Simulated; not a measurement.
# Be₂H (doublet): the correlation ladder at distance Be1–Be2 = 3.412 Å, cc-pVDZ, part 2 of 2

Gaussian basis; cc-pVDZ, core rule «outside noble gas», up to 2 orbitals frozen. Earlier steps stand in the parts before.

**9. CASSCF and MRCISD+Q, 3 electrons in 3 orbitals**

Input file in.yaml:

```yaml
crystal:
  periodic: [false, false, false]
  atoms:
    - {symbol: Be, position_ang: [0.000000, 0.000000, 0.687838]}
    - {symbol: Be, position_ang: [0.000000, 0.000000, -2.724162]}
    - {symbol: H, position_ang: [0.000000, 0.000000, 2.036324]}
basis:
  gaussian: {orbitals: cc-pVDZ}
magnetization: {spin_polarized: false, initial_magnetization: 1}
correlation: {method: fic_mrcisd_q, electrons: outside_noble_gas, active_space: {window: {electrons: 3, orbitals: 3}}}
```

On the command line:

```sh
dft run in.yaml --threads 1 --pin off --events-out ev --progress --plain --max-ram 2393MiB
```

Log:

```text
Functional definition: HF
  name "HF"
  cite "Fock, Z. Phys. 61, 126 (1930) doi:10.1007/BF01340294"
  parent pbe
  exchange = exact_x
  correlation = 0
304 factors; integrals over basis functions are off by at most 8.4e-4 eV
mean field evaluation 1: about -807.8879 eV, gradient 5.4e0 eV
mean field evaluation 2: about -807.9150 eV, gradient 5.5e0 eV
mean field evaluation 4: about -808.6852 eV, gradient 5.2e-1 eV
mean field evaluation 8: about -808.6900 eV, gradient 3.9e-2 eV
mean field evaluation 16: about -801.2209 eV, gradient 2.4e0 eV
mean field evaluation 32: about -807.5430 eV, gradient 2.8e0 eV
mean field -808.69001778 eV, -29.7188100036 hartree, gradient 7.0e-6 eV, S^2 0.750000; 4 other end points of the search recorded, 0 dependent functions left out
reference -808.69001778 eV, -29.7188100036 hartree; 5, 4 occupied and 28, 29 virtual orbitals, 304 factors
state -809.23802600 eV, -29.7389489342 hartree
contracted CI cycle   1: correlation 0.00000000 eV, 0.0000000000 hartree, residual 8.07e0 eV
contracted CI cycle   2: correlation -1.57452580 eV, -0.0578627558 hartree, residual 1.95e0 eV
contracted CI cycle   3: correlation -1.71450142 eV, -0.0630067652 hartree, residual 8.99e-1 eV
contracted CI cycle   4: correlation -1.74205482 eV, -0.0640193339 hartree, residual 2.79e-1 eV
contracted CI cycle   5: correlation -1.74412232 eV, -0.0640953130 hartree, residual 8.18e-2 eV
contracted CI cycle   6: correlation -1.74435901 eV, -0.0641040113 hartree, residual 3.27e-2 eV
contracted CI cycle   7: correlation -1.74439415 eV, -0.0641053028 hartree, residual 1.37e-2 eV
contracted CI cycle   8: correlation -1.74440029 eV, -0.0641055283 hartree, residual 5.85e-3 eV
contracted CI cycle   9: correlation -1.74440125 eV, -0.0641055637 hartree, residual 2.29e-3 eV
contracted CI cycle  10: correlation -1.74440141 eV, -0.0641055695 hartree, residual 7.78e-4 eV
state -809.23802600 eV, -29.7389489342 hartree; corrected -811.12805650 eV, -29.8084062741 hartree
Total energy: -811.12805650 eV, -29.8084062741 hartree
```

Wall time 0.54 s (1 thread of AMD EPYC 7B13, shared host).

From the report: 9 determinants; active occupations 1.89, 1.00, 0.11.

**10. CASSCF and NEVPT2, 3 electrons in 3 orbitals**

Edit in.yaml of step 9 so:

```diff
@@ -9,2 +9,2 @@
 magnetization: {spin_polarized: false, initial_magnetization: 1}
-correlation: {method: fic_mrcisd_q, electrons: outside_noble_gas, active_space: {window: {electrons: 3, orbitals: 3}}}
+correlation: {method: sc_nevpt2, electrons: outside_noble_gas, active_space: {window: {electrons: 3, orbitals: 3}}}
```

Launched as before.

Log:

```text
Functional definition: HF
  name "HF"
  cite "Fock, Z. Phys. 61, 126 (1930) doi:10.1007/BF01340294"
  parent pbe
  exchange = exact_x
  correlation = 0
304 factors; integrals over basis functions are off by at most 8.4e-4 eV
mean field evaluation 1: about -807.8879 eV, gradient 5.4e0 eV
mean field evaluation 2: about -807.9150 eV, gradient 5.5e0 eV
mean field evaluation 4: about -808.6852 eV, gradient 5.2e-1 eV
mean field evaluation 8: about -808.6900 eV, gradient 3.9e-2 eV
mean field evaluation 16: about -801.2209 eV, gradient 2.4e0 eV
mean field evaluation 32: about -807.5430 eV, gradient 2.8e0 eV
mean field -808.69001778 eV, -29.7188100036 hartree, gradient 7.0e-6 eV, S^2 0.750000; 4 other end points of the search recorded, 0 dependent functions left out
reference -808.69001778 eV, -29.7188100036 hartree; 5, 4 occupied and 28, 29 virtual orbitals, 304 factors
state -809.23802600 eV, -29.7389489342 hartree
state -809.23802600 eV, -29.7389489342 hartree; corrected -810.33894888 eV, -29.7794071040 hartree
Total energy: -810.33894888 eV, -29.7794071040 hartree
```

It took 0.42 s on 1 thread of AMD EPYC 7B13, shared host.

From the report: 9 determinants; active occupations 1.89, 1.00, 0.11.

**11. Full CI**

Edit in.yaml of step 10 so:

```diff
@@ -9,2 +9,2 @@
 magnetization: {spin_polarized: false, initial_magnetization: 1}
-correlation: {method: sc_nevpt2, electrons: outside_noble_gas, active_space: {window: {electrons: 3, orbitals: 3}}}
+correlation: {method: fci, electrons: outside_noble_gas}
```

The command is unchanged.

Log:

```text
Functional definition: HF
  name "HF"
  cite "Fock, Z. Phys. 61, 126 (1930) doi:10.1007/BF01340294"
  parent pbe
  exchange = exact_x
  correlation = 0
572 factors; integrals over basis functions are off by at most 2.2e-7 eV
mean field evaluation 1: about -807.8891 eV, gradient 5.4e0 eV
mean field evaluation 2: about -807.9156 eV, gradient 5.5e0 eV
mean field evaluation 4: about -808.6838 eV, gradient 5.1e-1 eV
mean field evaluation 8: about -808.6900 eV, gradient 4.0e-2 eV
mean field evaluation 16: about -801.2044 eV, gradient 2.4e0 eV
mean field evaluation 32: about -808.4759 eV, gradient 3.8e0 eV
mean field -808.69006979 eV, -29.7188119148 hartree, gradient 7.2e-6 eV, S^2 0.750000; 4 other end points of the search recorded, 0 dependent functions left out
mean field evaluation 64: about -808.8688 eV, gradient 3.3e-1 eV
determinant -808.69006979 eV, -29.7188119148 hartree, with singles and doubles -811.10238177 eV, -29.8074627451 hartree
determinant -806.24610564 eV, -29.6289978890 hartree, with singles and doubles -808.82677505 eV, -29.7238357408 hartree
2 core orbitals not correlated: weight in the atoms' cores, before any rotation towards them, 1.000 or more for the frozen orbitals, at most 0.000 for the correlated occupied ones
reference -808.69006979 eV, -29.7188119148 hartree; 3, 2 occupied and 28, 29 virtual orbitals, 572 factors
state -811.12062897 eV, -29.8081333175 hartree
Total energy: -811.12062897 eV, -29.8081333175 hartree
```

Wall time 4.2 s (1 thread of AMD EPYC 7B13, shared host).

From the report: 528,487 determinants, symmetry A1.

**12. Natural occupations**

Natural occupations of the FCI state about the gap (report; correlated orbitals 1 to 10): 1.948, 1.820, 0.981, 0.062, 0.058, 0.058, 0.016, 0.015, 0.015, 0.008. The count of effectively unpaired electrons, Σ n²(2 − n)², is 1.16; a single determinant of this spin has 1.

**13. The ladder**

The yardstick is full CI for this spin, exact in this basis with these frozen cores. Rows without a time are mean-field rows or come out of runs for another level: lower rungs of the coupled-cluster runs, CASSCF and MRCISD of the multireference runs, or the Hartree-Fock search.

Differences are taken before rounding.

| method | energy from the lowest ROHF (kJ/mol) | from FCI (kJ/mol) | time |
| --- | --- | --- | --- |
| ROHF | 0.0 | +234.5 |  |
| UHF | -18.8 | +215.7 |  |
| RMP2 | -149.5 | +85.0 |  |
| UMP2 | -146.9 | +87.6 |  |
| CISD | -217.9 | +16.6 | 0.51 s |
| RCCSD | -230.5 | +4.0 |  |
| UCCSD | -230.7 | +3.9 |  |
| RCCSD(T) | -233.1 | +1.4 | 0.85 s |
| UCCSD(T) | -233.1 | +1.4 | 0.66 s |
| BCCD(T) | -233.1 | +1.4 | 0.94 s |
| RCCSDT | -234.4 | +0.1 |  |
| UCCSDT | -234.4 | +0.1 |  |
| RCCSDT(Q) | -234.5 | 0.0 | 3 s |
| UCCSDT(Q) | -234.5 | +0.1 | 3.1 s |
| CASSCF pair | -52.9 | +181.6 |  |
| NEVPT2 pair | -159.1 | +75.4 | 0.42 s |
| MRCISD pair | -221.2 | +13.3 |  |
| MRCISD+Q pair | -235.2 | -0.7 | 0.54 s |
| FCI | -234.5 | 0 | 4.2 s |

Among the levels timed on like hardware and quicker than the yardstick, those that no quicker one beats, quickest first: NEVPT2 pair (0.42 s, +75.4 kJ/mol); CISD (0.51 s, +16.6 kJ/mol); MRCISD+Q pair (0.54 s, -0.7 kJ/mol); RCCSDT(Q) (3 s, 0.0 kJ/mol). Runs this short are mostly start-up, so their order is noise.

**14. Results**

What follows sums up all 2 parts.

```
                         quantity                                                                                           value
          FCI from the ROHF energy                                                                                      -2.4306 eV
                    RMP2 from FCI                                                                                    +85.0 kJ/mol
                    UMP2 from FCI                                                                                    +87.6 kJ/mol
                   RCCSD from FCI                                                                                     +4.0 kJ/mol
                RCCSD(T) from FCI                                                                                     +1.4 kJ/mol
                UCCSD(T) from FCI                                                                                     +1.4 kJ/mol
               RCCSDT(Q) from FCI                                                                                      0.0 kJ/mol
               UCCSDT(Q) from FCI                                                                                     +0.1 kJ/mol
             NEVPT2 pair from FCI                                                                                    +75.4 kJ/mol
           MRCISD+Q pair from FCI                                                                                     -0.7 kJ/mol
levels within 1 kcal/mol (43 meV)  RCCSD, UCCSD, RCCSD(T), UCCSD(T), BCCD(T), RCCSDT, UCCSDT, RCCSDT(Q), UCCSDT(Q), MRCISD+Q pair
                    T1 diagnostic                                                                                           0.044
   effectively unpaired electrons                                                                                            1.16
```

**Reading.** RCCSD(T) lands +1.4 kJ/mol from the yardstick (0.6 % of the correlation energy). MRCISD+Q pair falls below full CI: the +Q correction isn't variational, and the cores differ from full CI's. The occupations are near whole numbers, but T1 = 0.044 shows that the orbitals relax strongly. Of the multireference levels listed MRCISD+Q pair comes nearest in total energy (-0.7 kJ/mol), which doesn't show that its space is the better one. These misses are within one basis, not against nature; the frozen cores of restricted and unrestricted runs differ, which can shift their rows.

Levels on UHF freeze UHF's core orbitals, full CI those of ROHF, so the U rows can settle a little off it for that reason alone.

With open shells the CI space here admits some higher excitations, so it is larger than plain CISD.
